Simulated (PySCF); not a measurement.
# Ways to converge the SCF of PI (triplet), part 2 of 2

PySCF 2.14.0; each run moves one setting of the base script, with the edits that it forces.

## Step 4: DIIS space 20

Edit 2 changes DIIS space: default → 20.

input.py

```python
from pyscf import gto, dft
from pyscf.geomopt.geometric_solver import optimize

mol = gto.M(
    atom='P 0 0 0; I 0 0 2.375',
    basis='def2-svpd',
    ecp={'I': 'def2-svpd'},
    charge=0,
    spin=2,
    symmetry=True,
    verbose=4,
)
mf = dft.UKS(mol, xc='pbesol')
mf.diis_space = 20
mf.kernel()
g = mf.nuc_grad_method()
g.grid_response = True
mol_eq = optimize(g.as_scanner(), maxsteps=30)
print('optimised geometry (angstrom)')
print(mol_eq.tostring('raw'))
print('orbital energies (hartree):', [e[max(0, n-3):n+3].round(4) for e, n in zip(mf.mo_energy, mol.nelec)])
```

The run is started by

```bash
$ OMP_NUM_THREADS=1 python input.py
```

Output:

```text
[lines on the frontier levels of each cycle are left out]
[... 34 set-up lines left out, the same as in an earlier log ...]
level_shift factor = 0
[... 2 set-up lines left out, the same as in an earlier log ...]
diis_space = 20
[... 25 set-up lines left out, the same as in an earlier log ...]
init E= -606.880259653083

cycle= 1 E= -634.824393056917  delta_E= -27.9  |g|= 2.64  |ddm|= 6.88
cycle= 2 E= -624.713818983856  delta_E= 10.1  |g|= 3.49  |ddm|= 21.3

cycle= 3 E= -635.766474894136  delta_E= -11.1  |g|= 1.21  |ddm|= 20.8
cycle= 4 E= -635.020577623081  delta_E= 0.746  |g|= 1.69  |ddm|= 4.68
cycle= 5 E= -637.758878959977  delta_E= -2.74  |g|= 0.343  |ddm|=  2.1
cycle= 6 E= -637.880117918641  delta_E= -0.121  |g|= 0.0498  |ddm|= 0.582
cycle= 7 E= -637.882156888401  delta_E= -0.00204  |g|= 0.0213  |ddm|= 0.134
cycle= 8 E= -637.882502733791  delta_E= -0.000346  |g|= 0.00352  |ddm|= 0.0411
cycle= 9 E= -637.882511837939  delta_E= -9.1e-06  |g|= 0.00237  |ddm|= 0.00988
cycle= 10 E= -637.882516295145  delta_E= -4.46e-06  |g|= 0.000612  |ddm|= 0.00396
cycle= 11 E= -637.882516539657  delta_E= -2.45e-07  |g|= 0.000283  |ddm|= 0.000709
cycle= 12 E= -637.88251661834  delta_E= -7.87e-08  |g|= 7.85e-05  |ddm|= 0.000385
cycle= 13 E= -637.88251662393  delta_E= -5.59e-09  |g|= 5.78e-06  |ddm|= 0.00012
cycle= 14 E= -637.88251662396  delta_E= -3.05e-11  |g|= 9.46e-07  |ddm|= 1.19e-05
Extra cycle  E= -637.882516623958  delta_E= 2.5e-12  |g|= 1.83e-06  |ddm|= 3.64e-06
converged SCF energy = -637.882516623958  <S^2> = 2.0044053  2S+1 = 3.0029354
Create scanner for <class 'pyscf.grad.uks.Gradients'>
Create scanner for <class 'pyscf.dft.uks_symm.SymAdaptedUKS'>
input.py

Current date and time:

#|     Arguments passed to driver run_optimizer():      |#
logIni                    <dir>
maxiter                   30
----------------------------------------------------------
Custom engine selected.
Bonds will be generated from interatomic distances less than 1.20 times sum of covalent radii
6 internal coordinates being used (instead of 6 Cartesians)
Internal coordinate system (atoms numbered from 1):
Distance 1-2
Translation-X 1-2
Translation-Y 1-2
Translation-Z 1-2
Rotation-A 1-2
Rotation-B 1-2
Rotation-C 1-2
> ===== Optimization Info: ====
> Job type: Energy minimization
> Maximum number of optimization cycles: 30
> Initial / maximum trust radius (Angstrom): 0.100 / 0.300
> Convergence Criteria:
> Will converge when all 5 criteria are reached:
>  |Delta-E| < 1.00e-06
>  RMS-Grad  < 3.00e-04
>  Max-Grad  < 4.50e-04
>  RMS-Disp  < 1.20e-03
>  Max-Disp  < 1.80e-03
> === End Optimization Info ===

Geometry optimization cycle 1
Cartesian coordinates (Angstrom)
 Atom        New coordinates             dX        dY        dZ
   P   0.000000   0.000000   0.000000    0.000000  0.000000  0.000000
   I   0.000000   0.000000   2.375000    0.000000  0.000000  0.000000

WARN: Mole.unit (angstrom) is changed to Bohr

New geometry
   1 P      0.000000000000   0.000000000000   0.000000000000 AA    0.000000000000   0.000000000000   0.000000000000 Bohr
   2 I      0.000000000000   0.000000000000   2.375000000000 AA    0.000000000000   0.000000000000   4.488099545842 Bohr

******** <class 'pyscf.scf.hf.SymAdaptedUKS_Scanner'> ********
method = SymAdaptedUKS_Scanner
initial guess = minao
damping factor = 0
level_shift factor = 0
DIIS = <class 'pyscf.scf.diis.CDIIS'>
diis_start_cycle = 1
diis_space = 20
diis_damp = 0
SCF conv_tol = 1e-09
SCF conv_tol_grad = None
SCF max_cycles = 50
direct_scf = True
direct_scf_tol = 1e-13
number electrons alpha = 21  beta = 19
XC library pyscf.dft.libxc version 7.0.0
    S. Lehtola, C. Steigemann, M. J.T. Oliveira, and M. A.L. Marques.,  SoftwareX 7, 1–5 (2018)
XC functionals = pbesol
    J. P. Perdew, A. Ruzsinszky, G. I. Csonka, O. A. Vydrov, G. E. Scuseria, L. A. Constantin, X. Zhou, and K. Burke.,  Phys. Rev. Lett. 100, 136406 (2008)
    J. P. Perdew, A. Ruzsinszky, G. I. Csonka, O. A. Vydrov, G. E. Scuseria, L. A. Constantin, X. Zhou, and K. Burke.,  Phys. Rev. Lett. 100, 136406 (2008)
radial grids:
    Treutler-Ahlrichs [JCP 102, 346 (1995); DOI:10.1063/1.469408] (M4) radial grids

becke partition: Becke, JCP 88, 2547 (1988); DOI:10.1063/1.454033
pruning grids: <function nwchem_prune>
grids dens level: 3
symmetrized grids: True
atomic radii adjust function: <function treutler_atomic_radii_adjust>
small_rho_cutoff = 0
Freeze 0 electrons in irreps []
    40 free electrons in irreps A1 E1x E1y E2x E2y
Set gradient conv threshold to 3.16228e-05
tot grids = 41144
init E= -637.882516623958
cycle= 1 E= -637.88251662394  delta_E= 1.8e-11  |g|= 5.04e-06  |ddm|= 9.87e-06
Extra cycle  E= -637.882516623792  delta_E= 1.48e-10  |g|= 1.38e-05  |ddm|= 2.73e-05
converged SCF energy = -637.882516623792  <S^2> = 2.0044054  2S+1 = 3.0029355

******** <class 'pyscf.grad.rhf.Gradients_Scanner'> for <class 'pyscf.scf.hf.SymAdaptedUKS_Scanner'> ********
unit = Eh/Bohr
grid_response = True
--------------- SymAdaptedUKS_Scanner gradients ---------------
         x                y                z
0 P     0.0000000000     0.0000000000     0.0049586116
1 I     0.0000000000     0.0000000000    -0.0049586116
----------------------------------------------
cycle 1: E = -637.882516624  dE = -637.883  norm(grad) = 0.00701254
Step    0 : Gradient = 4.959e-03/4.959e-03 (rms/max) Energy = -637.8825166238
Hessian Eigenvalues: 5.00000e-02 5.00000e-02 5.00000e-02 ... 5.00000e-02 5.00000e-02 1.22335e-01

Geometry optimization cycle 2
Cartesian coordinates (Angstrom)
 Atom        New coordinates             dX        dY        dZ
   P   0.000000   0.000000  -0.010725    0.000000  0.000000 -0.010725
   I   0.000000   0.000000   2.385725    0.000000  0.000000  0.010725
New geometry
   1 P      0.000000000000   0.000000000000  -0.010724617869 AA    0.000000000000   0.000000000000  -0.020266590563 Bohr
   2 I      0.000000000000   0.000000000000   2.385724617869 AA    0.000000000000   0.000000000000   4.508366136404 Bohr

******** <class 'pyscf.scf.hf.SymAdaptedUKS_Scanner'> ********
method = SymAdaptedUKS_Scanner
initial guess = minao
damping factor = 0
level_shift factor = 0
DIIS = <class 'pyscf.scf.diis.CDIIS'>
diis_start_cycle = 1
diis_space = 20
diis_damp = 0
SCF conv_tol = 1e-09
SCF conv_tol_grad = None
SCF max_cycles = 50
direct_scf = True
direct_scf_tol = 1e-13
number electrons alpha = 21  beta = 19
XC library pyscf.dft.libxc version 7.0.0
    S. Lehtola, C. Steigemann, M. J.T. Oliveira, and M. A.L. Marques.,  SoftwareX 7, 1–5 (2018)
XC functionals = pbesol
    J. P. Perdew, A. Ruzsinszky, G. I. Csonka, O. A. Vydrov, G. E. Scuseria, L. A. Constantin, X. Zhou, and K. Burke.,  Phys. Rev. Lett. 100, 136406 (2008)
    J. P. Perdew, A. Ruzsinszky, G. I. Csonka, O. A. Vydrov, G. E. Scuseria, L. A. Constantin, X. Zhou, and K. Burke.,  Phys. Rev. Lett. 100, 136406 (2008)
radial grids:
    Treutler-Ahlrichs [JCP 102, 346 (1995); DOI:10.1063/1.469408] (M4) radial grids

becke partition: Becke, JCP 88, 2547 (1988); DOI:10.1063/1.454033
pruning grids: <function nwchem_prune>
grids dens level: 3
symmetrized grids: True
atomic radii adjust function: <function treutler_atomic_radii_adjust>
small_rho_cutoff = 0
Freeze 0 electrons in irreps []
    40 free electrons in irreps A1 E1x E1y E2x E2y
Set gradient conv threshold to 3.16228e-05
tot grids = 41144
init E= -637.876951908839
cycle= 1 E= -637.882537987098  delta_E= -0.00559  |g|= 0.00853  |ddm|= 0.0246
cycle= 2 E= -637.882299005175  delta_E= 0.000239  |g|= 0.0185  |ddm|= 0.043
cycle= 3 E= -637.882591311778  delta_E= -0.000292  |g|= 0.00413  |ddm|= 0.0316
cycle= 4 E= -637.882605102709  delta_E= -1.38e-05  |g|= 0.000359  |ddm|= 0.00562
cycle= 5 E= -637.882605226379  delta_E= -1.24e-07  |g|= 4.16e-05  |ddm|= 0.000653
cycle= 6 E= -637.882605228102  delta_E= -1.72e-09  |g|= 1.18e-05  |ddm|= 9.43e-05
cycle= 7 E= -637.882605228221  delta_E= -1.2e-10  |g|= 1.41e-06  |ddm|= 2.85e-05
Extra cycle  E= -637.882605228223  delta_E= -1.14e-12  |g|= 1.19e-06  |ddm|= 4.9e-06
converged SCF energy = -637.882605228223  <S^2> = 2.0045243  2S+1 = 3.0030147

******** <class 'pyscf.grad.rhf.Gradients_Scanner'> for <class 'pyscf.scf.hf.SymAdaptedUKS_Scanner'> ********
unit = Eh/Bohr
grid_response = True
--------------- SymAdaptedUKS_Scanner gradients ---------------
         x                y                z
0 P     0.0000000000     0.0000000000    -0.0005063600
1 I     0.0000000000     0.0000000000     0.0005063600
----------------------------------------------
cycle 2: E = -637.882605228  dE = -8.86044e-05  norm(grad) = 0.000716101
Step    1 : Displace = 1.072e-02/1.072e-02 (rms/max) Trust = 1.000e-01 (=) Grad = 5.064e-04/5.064e-04 (rms/max) E (change) = -637.8826052282 (-8.860e-05) Quality = 0.882
Hessian Eigenvalues: 5.00000e-02 5.00000e-02 5.00000e-02 ... 5.00000e-02 5.00000e-02 1.34827e-01

Geometry optimization cycle 3
Cartesian coordinates (Angstrom)
 Atom        New coordinates             dX        dY        dZ
   P   0.000000   0.000000  -0.009731    0.000000  0.000000  0.000994
   I   0.000000   0.000000   2.384731    0.000000  0.000000 -0.000994
New geometry
   1 P      0.000000000000   0.000000000000  -0.009730922394 AA    0.000000000000   0.000000000000  -0.018388778264 Bohr
   2 I      0.000000000000   0.000000000000   2.384730922394 AA    0.000000000000   0.000000000000   4.506488324106 Bohr

******** <class 'pyscf.scf.hf.SymAdaptedUKS_Scanner'> ********
method = SymAdaptedUKS_Scanner
initial guess = minao
damping factor = 0
level_shift factor = 0
DIIS = <class 'pyscf.scf.diis.CDIIS'>
diis_start_cycle = 1
diis_space = 20
diis_damp = 0
SCF conv_tol = 1e-09
SCF conv_tol_grad = None
SCF max_cycles = 50
direct_scf = True
direct_scf_tol = 1e-13
number electrons alpha = 21  beta = 19
XC library pyscf.dft.libxc version 7.0.0
    S. Lehtola, C. Steigemann, M. J.T. Oliveira, and M. A.L. Marques.,  SoftwareX 7, 1–5 (2018)
XC functionals = pbesol
    J. P. Perdew, A. Ruzsinszky, G. I. Csonka, O. A. Vydrov, G. E. Scuseria, L. A. Constantin, X. Zhou, and K. Burke.,  Phys. Rev. Lett. 100, 136406 (2008)
    J. P. Perdew, A. Ruzsinszky, G. I. Csonka, O. A. Vydrov, G. E. Scuseria, L. A. Constantin, X. Zhou, and K. Burke.,  Phys. Rev. Lett. 100, 136406 (2008)
radial grids:
    Treutler-Ahlrichs [JCP 102, 346 (1995); DOI:10.1063/1.469408] (M4) radial grids

becke partition: Becke, JCP 88, 2547 (1988); DOI:10.1063/1.454033
pruning grids: <function nwchem_prune>
grids dens level: 3
symmetrized grids: True
atomic radii adjust function: <function treutler_atomic_radii_adjust>
small_rho_cutoff = 0
Freeze 0 electrons in irreps []
    40 free electrons in irreps A1 E1x E1y E2x E2y
Set gradient conv threshold to 3.16228e-05
tot grids = 41144
init E= -637.88313128442
cycle= 1 E= -637.882605656661  delta_E= 0.000526  |g|= 0.00078  |ddm|= 0.00225
cycle= 2 E= -637.882603732706  delta_E= 1.92e-06  |g|= 0.00167  |ddm|= 0.00391
cycle= 3 E= -637.882606103964  delta_E= -2.37e-06  |g|= 0.000373  |ddm|= 0.00286
cycle= 4 E= -637.88260621673  delta_E= -1.13e-07  |g|= 3.34e-05  |ddm|= 0.00051
cycle= 5 E= -637.882606217802  delta_E= -1.07e-09  |g|= 3.72e-06  |ddm|= 6.02e-05
cycle= 6 E= -637.882606217814  delta_E= -1.28e-11  |g|= 1.06e-06  |ddm|= 8.37e-06
Extra cycle  E= -637.882606217812  delta_E= 2.84e-12  |g|= 2.11e-06  |ddm|= 4.79e-06
converged SCF energy = -637.882606217812  <S^2> = 2.0045126  2S+1 = 3.0030069

******** <class 'pyscf.grad.rhf.Gradients_Scanner'> for <class 'pyscf.scf.hf.SymAdaptedUKS_Scanner'> ********
unit = Eh/Bohr
grid_response = True
--------------- SymAdaptedUKS_Scanner gradients ---------------
         x                y                z
0 P     0.0000000000     0.0000000000    -0.0000199353
1 I     0.0000000000     0.0000000000     0.0000199353
----------------------------------------------
cycle 3: E = -637.882606218  dE = -9.89589e-07  norm(grad) = 2.81928e-05
Step    2 : Displace = 9.937e-04/9.937e-04 (rms/max) Trust = 1.414e-01 (+) Grad = 1.994e-05/1.994e-05 (rms/max) E (change) = -637.8826062178 (-9.896e-07) Quality = 1.041
Hessian Eigenvalues: 5.00000e-02 5.00000e-02 5.00000e-02 ... 5.00000e-02 5.00000e-02 1.34827e-01
Converged! =D

    #| If this code has benefited your research, please support us by citing: |#
    #| Wang, L.-P.; Song, C.C. (2016) "Geometry optimization made simple with |#
    #| translation and rotation coordinates", J. Chem, Phys. 144, 214108.     |#
    #|                                     |#
optimised geometry (angstrom)
P           0.00000000        0.00000000       -0.00973092
I           0.00000000        0.00000000        2.38473092
orbital energies (hartree): [array([-0.2904, -0.2016, -0.2016, -0.0939,  0.0032,  0.0307]), array([-0.3014, -0.2726, -0.2726, -0.1453, -0.1453, -0.075 ])]
```

Run time: 16 s. Hardware: 1 thread of Intel Xeon Platinum 8488C, shared host.

Result: at the starting geometry E(SCF) = -637.882517 Eh (no change), 14 cycles, ⟨S²⟩ = 2.004, optimised bond 2.394 Å in 3 steps; the optimisation lowers the energy by 0.002 eV.

The steps of the relaxation:

| step | energy from step 1 (hartree) |
| --- | --- |
| 1 | 0.000000 |
| 2 | -0.000089 |
| 3 | -0.000090 |

The bond:

| bond | before (Å) | after (Å) | change (Å) |
| --- | --- | --- | --- |
| P1–I2 | 2.375 | 2.394 | +0.019 |

## Step 5: All runs together

This closing draws on all 2 parts.

| run | E(SCF) (hartree) | from base (eV) | cycles | gap, α spin (eV) | after the SCF |
| --- | --- | --- | --- | --- | --- |
| base | -637.882517 | 0 | 13 | 2.93 | bond 2.394 Å, -0.002 eV |
| level shift 0.5 hartree | -637.882517 | 0.0000 | 38 | 2.93 | bond 2.394 Å, -0.002 eV |
| DIIS space 20 | -637.882517 | 0.0000 | 14 | 2.93 | bond 2.394 Å, -0.002 eV |

SCF columns refer to the geometry typed in the script.

Wall time on 1 thread of Intel Xeon Platinum 8488C, shared host, start-up included: base 17 s; level shift 0.5 hartree 25 s; DIIS space 20 16 s.

Distance from each run's final energy (log10 hartree) by cycle:

| run | cycle 1 | cycle 2 | cycle 3 | cycle 5 | cycle 8 | cycle 12 |
| --- | --- | --- | --- | --- | --- | --- |
| base | 0.5 | 1.1 | 0.3 | -0.9 | -4.9 | -9.7 |
| level shift 0.5 hartree | 0.1 | -0.2 | -1.1 | -2.3 | -3.0 | -3.8 |
| DIIS space 20 | 0.5 | 1.1 | 0.3 | -0.9 | -4.9 | -8.3 |

**Reading.** The SCF energy stays the same, to the digits that matter, with level shift 0.5 hartree or DIIS space 20. The base needs 13 cycles and the run with level shift 0.5 hartree needs 38.
